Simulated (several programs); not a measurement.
# YZnPO (R-3m): methods side by side

YZnPO (R-3m) from a database structure, relaxed with r2SCAN in the unnamed code, was computed with several methods. It is trigonal, R-3m (No. 166); a = 3.875 Å, c = 30.293 Å in the conventional setting, 16.42 Å³ an atom. Y is surrounded by 4 O at 2.25–2.31 Å and 3 P at 3.00 Å; Zn is surrounded by 4 P at 2.36–2.54 Å; P is surrounded by 4 Zn at 2.36–2.54 Å and 3 Y at 3.00 Å; O is surrounded by 4 Y at 2.25–2.31 Å. The values are computed, spin-unpolarised, and not measurements.

```xyz
8
Lattice="1.9376 1.1187 10.0978 -1.9376 1.1187 10.0978 0.0000 -2.2374 10.0978" Properties=species:S:1:pos:R:3 pbc="T T T"
Y     0.0000    0.0000   11.5025
Y     0.0000    0.0000   18.7908
Zn    0.0000    0.0000    5.9447
Zn    0.0000    0.0000   24.3486
P     0.0000    0.0000   26.8926
P     0.0000    0.0000    3.4007
O     0.0000    0.0000    9.2534
O     0.0000    0.0000   21.0399
```

Gaps and times are for a single point on this cell; volume and bulk modulus come from each method's own relaxation or energy curve at fixed shape, which is too stiff where a cell has free coordinates or axes. Times are rough, from shared hosts (Arm Neoverse V1). A double dagger marks a value from a curve with shape and coordinates held. Gaps from k meshes are read at a limited set of points (mesh, symmetry points, PBE's band edges), so each method's own least gap may be somewhat smaller. Minimal bases can be far off for gaps. 

```csv
method,kind,gap (eV),own volume (Å³/atom),bulk modulus (GPa),atoms computed,processor time
"light PBE (260 eV, its own mesh)",light plane-wave,1.30 i,–,–,8,4.3 s
PBE,semilocal,1.27 i,16.67,109‡,8,–
r2SCAN,semilocal,1.56 i,16.42,119‡,8,–
PBE/SZV (CP2K),small basis,0.68 i,16.92‡,124‡,8,–
PBE+SOC,semilocal,1.25 i,–,–,8,–
PBE/DZVP (CP2K),small basis,1.26 i,16.76‡,114‡,8,–
HSE06,hybrid,2.05 i,–,–,8,–
PBE0,hybrid,2.71 i,–,–,8,–
```

Against HSE06 (2.05 eV) the nearest gap at the points sampled is that of r2SCAN (-0.49 eV) and the farthest that of PBE/SZV (CP2K) (-1.37 eV). HSE06 is only a yardstick of convenience, and nearness to it can be luck.

Volumes against r2SCAN's: PBE +1.6 %.

Runs without a result: GLLB-SC (GPAW) (single point, out of time).

Only the rows marked +SOC include spin-orbit coupling.
